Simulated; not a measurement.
# W(C6H5OMe)2 (C₁₄H₁₆O₂W): single points with varied inputs, part 2 of 2

Gaussian basis; the settings change from run to run. Earlier steps stand in the parts before.

### Step 5. HSE06/def2-mTZVPP

Set apart from the defaults: multiplicity 3, density fitting with def2-universal-jkfit, D4 dispersion.

Input file in.yaml:

```yaml
crystal:
  periodic: [false, false, false]
  atoms:
    - {symbol: W, position_ang: [0.123651, 0.017421, 0.000093]}
    - {symbol: C, position_ang: [-0.653653, 1.127066, 1.917221]}
    - {symbol: O, position_ang: [-1.475940, 2.212240, 2.023830]}
    - {symbol: C, position_ang: [-0.942189, 3.482498, 1.696992]}
    - {symbol: C, position_ang: [-1.303987, -0.135922, 1.781200]}
    - {symbol: C, position_ang: [-0.528252, -1.348205, 1.707694]}
    - {symbol: C, position_ang: [0.896636, -1.265587, 1.772825]}
    - {symbol: C, position_ang: [1.551662, -0.001971, 1.783864]}
    - {symbol: C, position_ang: [0.775725, 1.217064, 1.806887]}
    - {symbol: H, position_ang: [-1.789867, 4.194009, 1.708887]}
    - {symbol: H, position_ang: [-0.482882, 3.473068, 0.681812]}
    - {symbol: H, position_ang: [-0.182752, 3.824741, 2.436148]}
    - {symbol: H, position_ang: [-2.403553, -0.161979, 1.769325]}
    - {symbol: H, position_ang: [-1.032400, -2.325300, 1.665110]}
    - {symbol: H, position_ang: [1.498441, -2.184906, 1.696200]}
    - {symbol: H, position_ang: [2.651309, 0.052974, 1.771760]}
    - {symbol: H, position_ang: [1.291116, 2.186010, 1.868244]}
    - {symbol: C, position_ang: [-0.310845, -1.262449, -1.919224]}
    - {symbol: O, position_ang: [-0.802309, -2.531995, -2.028246]}
    - {symbol: C, position_ang: [0.058977, -3.606388, -1.697928]}
    - {symbol: C, position_ang: [-1.284175, -0.227271, -1.786601]}
    - {symbol: C, position_ang: [-0.872354, 1.151665, -1.710901]}
    - {symbol: C, position_ang: [0.520488, 1.464425, -1.770513]}
    - {symbol: C, position_ang: [1.498029, 0.429896, -1.778240]}
    - {symbol: C, position_ang: [1.087667, -0.955611, -1.803353]}
    - {symbol: H, position_ang: [-0.560089, -4.523709, -1.712710]}
    - {symbol: H, position_ang: [0.493559, -3.471150, -0.680826]}
    - {symbol: H, position_ang: [0.886487, -3.726268, -2.433504]}
    - {symbol: H, position_ang: [-2.348479, -0.504887, -1.778936]}
    - {symbol: H, position_ang: [-1.626106, 1.952245, -1.670899]}
    - {symbol: H, position_ang: [0.845723, 2.513842, -1.692219]}
    - {symbol: H, position_ang: [2.570279, 0.679704, -1.761901]}
    - {symbol: H, position_ang: [1.850072, -1.745260, -1.862101]}
basis:
  gaussian: {orbitals: def2-mTZVPP, fitting: {mean_field: def2-universal-jkfit}}
magnetization: {spin_polarized: true, initial_magnetization: 2}
hamiltonian: {xc: {name: HSE06}, dispersion: d4}
scf: {omitted_lower_state_checks: [starts]}
output: {forces: true}
```

The run is started by

```bash
dft run in.yaml --threads 2 --pin off --events-out ev --progress --plain --max-ram 32768MiB --backend cuda --devices 0, --max-vram 18GiB
```

Standard output:

```text
Functional definition: HSE06
  name "HSE06"
  cite "Heyd, Scuseria & Ernzerhof, J. Chem. Phys. 118, 8207 (2003) doi:10.1063/1.1564060"
  cite "Krukau, Vydrov, Izmaylov & Scuseria, J. Chem. Phys. 125, 224106 (2006) doi:10.1063/1.2404663"
  cite "Heyd & Scuseria, J. Chem. Phys. 120, 7274 (2004) doi:10.1063/1.1668634"
  cite "Ernzerhof & Perdew, J. Chem. Phys. 109, 3313 (1998) doi:10.1063/1.476928"
  cite "Perdew, Burke & Ernzerhof, Phys. Rev. Lett. 77, 3865 (1996) doi:10.1103/PhysRevLett.77.3865"
  parent pbe
  parameter a = 0.25
  parameter omega = 0.11/bohr
  # The whole range is PBE's own exchange, as in plane waves. The composition of these papers is wPBEh.
  exchange = pbe_x - a*pbe_x_sr(omega) + a*exact_x_sr(omega)
  correlation = pbe_c
these checks for a lower state are left out or cut short: starts
1719 factors; integrals over basis functions are off by at most 8.7e-1 eV
1719 factors; integrals over basis functions are off by at most 1.8e-7 eV
mean field evaluation 1: about -20652.7280 eV, gradient 7.4e1 eV
mean field evaluation 2: about -20620.8099 eV, gradient 1.1e2 eV
mean field evaluation 4: about -20677.2277 eV, gradient 1.7e1 eV
mean field evaluation 8: about -20678.6021 eV, gradient 4.5e-1 eV
mean field evaluation 16: about -20678.6032 eV, gradient 1.9e-3 eV
mean field evaluation 32: about -20678.6032 eV, gradient 3.2e-5 eV
mean field -20678.60315399 eV, -759.9246494485 hartree, gradient 5.0e-9 eV, S^2 2.009758; 0 other end points of the search recorded, 0 dependent functions left out
the calculation of the forces begins
reference -20678.60321579 eV, -759.9246517195 hartree; 66, 64 occupied and 364, 366 virtual orbitals, 1719 factors
Total energy: -20679.64758092 eV, -759.9630314301 hartree
Atom 0 at     0.123651     0.017421     0.000093 Å, force     0.391784     0.054287    -0.002073 eV/Å
Atom 1 at    -0.653653     1.127066     1.917221 Å, force     1.249839     0.832616    -0.141326 eV/Å
Atom 2 at    -1.475940     2.212240     2.023830 Å, force     0.116294     0.023410    -0.059232 eV/Å
Atom 3 at    -0.942189     3.482498     1.696992 Å, force     0.154503     0.246673    -0.114341 eV/Å
Atom 4 at    -1.303987    -0.135922     1.781200 Å, force    -0.819908    -0.564119    -0.078285 eV/Å
Atom 5 at    -0.528252    -1.348205     1.707694 Å, force     0.675160    -0.048932     0.343064 eV/Å
Atom 6 at     0.896636    -1.265587     1.772825 Å, force    -0.768159    -1.046311    -0.285778 eV/Å
Atom 7 at     1.551662    -0.001971     1.783864 Å, force     0.850100     0.619316    -0.126389 eV/Å
Atom 8 at     0.775725     1.217064     1.806887 Å, force    -1.011181     0.257509     0.562712 eV/Å
Atom 9 at    -1.789867     4.194009     1.708887 Å, force     0.394240    -0.410801     0.012606 eV/Å
Atom 10 at    -0.482882     3.473068     0.681812 Å, force    -0.237111    -0.031003     0.505084 eV/Å
Atom 11 at    -0.182752     3.824741     2.436148 Å, force    -0.377351    -0.226447    -0.330188 eV/Å
Atom 12 at    -2.403553    -0.161979     1.769325 Å, force     0.661532     0.020481    -0.080793 eV/Å
Atom 13 at    -1.032400    -2.325300     1.665110 Å, force     0.294044     0.573028    -0.078309 eV/Å
Atom 14 at     1.498441    -2.184906     1.696200 Å, force    -0.368622     0.519422     0.018956 eV/Å
Atom 15 at     2.651309     0.052974     1.771760 Å, force    -0.702174    -0.013803    -0.095137 eV/Å
Atom 16 at     1.291116     2.186010     1.868244 Å, force    -0.340370    -0.540174    -0.147689 eV/Å
Atom 17 at    -0.310845    -1.262449    -1.919224 Å, force     1.431978    -0.458421     0.147762 eV/Å
Atom 18 at    -0.802309    -2.531995    -2.028246 Å, force     0.117361     0.007517     0.059752 eV/Å
Atom 19 at     0.058977    -3.606388    -1.697928 Å, force     0.215605    -0.194239     0.115561 eV/Å
Atom 20 at    -1.284175    -0.227271    -1.786601 Å, force    -0.944502     0.325226     0.075773 eV/Å
Atom 21 at    -0.872354     1.151665    -1.710901 Å, force     0.633497     0.226020    -0.341085 eV/Å
Atom 22 at     0.520488     1.464425    -1.770513 Å, force    -1.028115     0.799593     0.282752 eV/Å
Atom 23 at     1.498029     0.429896    -1.778240 Å, force     0.988243    -0.370537     0.130517 eV/Å
Atom 24 at     1.087667    -0.955611    -1.803353 Å, force    -0.895941    -0.519291    -0.566928 eV/Å
Atom 25 at    -0.560089    -4.523709    -1.712710 Å, force     0.265945     0.503287    -0.011352 eV/Å
Atom 26 at     0.493559    -3.471150    -0.680826 Å, force    -0.234248    -0.035379    -0.506094 eV/Å
Atom 27 at     0.886487    -3.726268    -2.433504 Å, force    -0.426410     0.113726     0.328047 eV/Å
Atom 28 at    -2.348479    -0.504887    -1.778936 Å, force     0.641227     0.162629     0.083533 eV/Å
Atom 29 at    -1.626106     1.952245    -1.670899 Å, force     0.439700    -0.469812     0.079868 eV/Å
Atom 30 at     0.845723     2.513842    -1.692219 Å, force    -0.211404    -0.600964    -0.019816 eV/Å
Atom 31 at     2.570279     0.679704    -1.761901 Å, force    -0.679179    -0.180116     0.092651 eV/Å
Atom 32 at     1.850072    -1.745260    -1.862101 Å, force    -0.476376     0.425609     0.146178 eV/Å
Dipole moment:     0.323941     0.045596     0.001072 e Å
Checks for a lower state left out: starts
```

Wall time 33 s (1 × H100 (card shared with other runs) with 2 threads of AMD EPYC 7R13, shared host).

Largest force 1.511 eV/Å, dipole 1.57 D, ⟨S²⟩ 2.010.

### Step 6. The runs in one table

| level | charge | multiplicity | geometry | functions | energy (eV) | time |
| --- | --- | --- | --- | --- | --- | --- |
| wB97M-V/def2-mTZVPP | 0 | 1 | shaken | 430 | -20686.691 | 8.5 s |
| RPBE/def2-SVP | 0 | 3 | relaxed | 336 | -20691.930 | 9.5 s |
| rPW86-PBE/def2-mTZVP | 0 | 1 | shaken | 398 | -20748.311 | 8 s |
| HSE06/def2-mTZVPP | 0 | 3 | relaxed | 430 | -20679.648 | 33 s |

### Step 7. What came out

This closing draws on all 2 parts.

```
quantity                      value
    runs                          4
quickest  rPW86-PBE/def2-mTZVP, 8 s
 slowest    HSE06/def2-mTZVPP, 33 s
```

In words: The runs differ in state or geometry as well as level, so their energies can't be set against each other. HSE06/def2-mTZVPP took 4 times as long as rPW86-PBE/def2-mTZVP. The jobs differ in tasks and options as well as level.
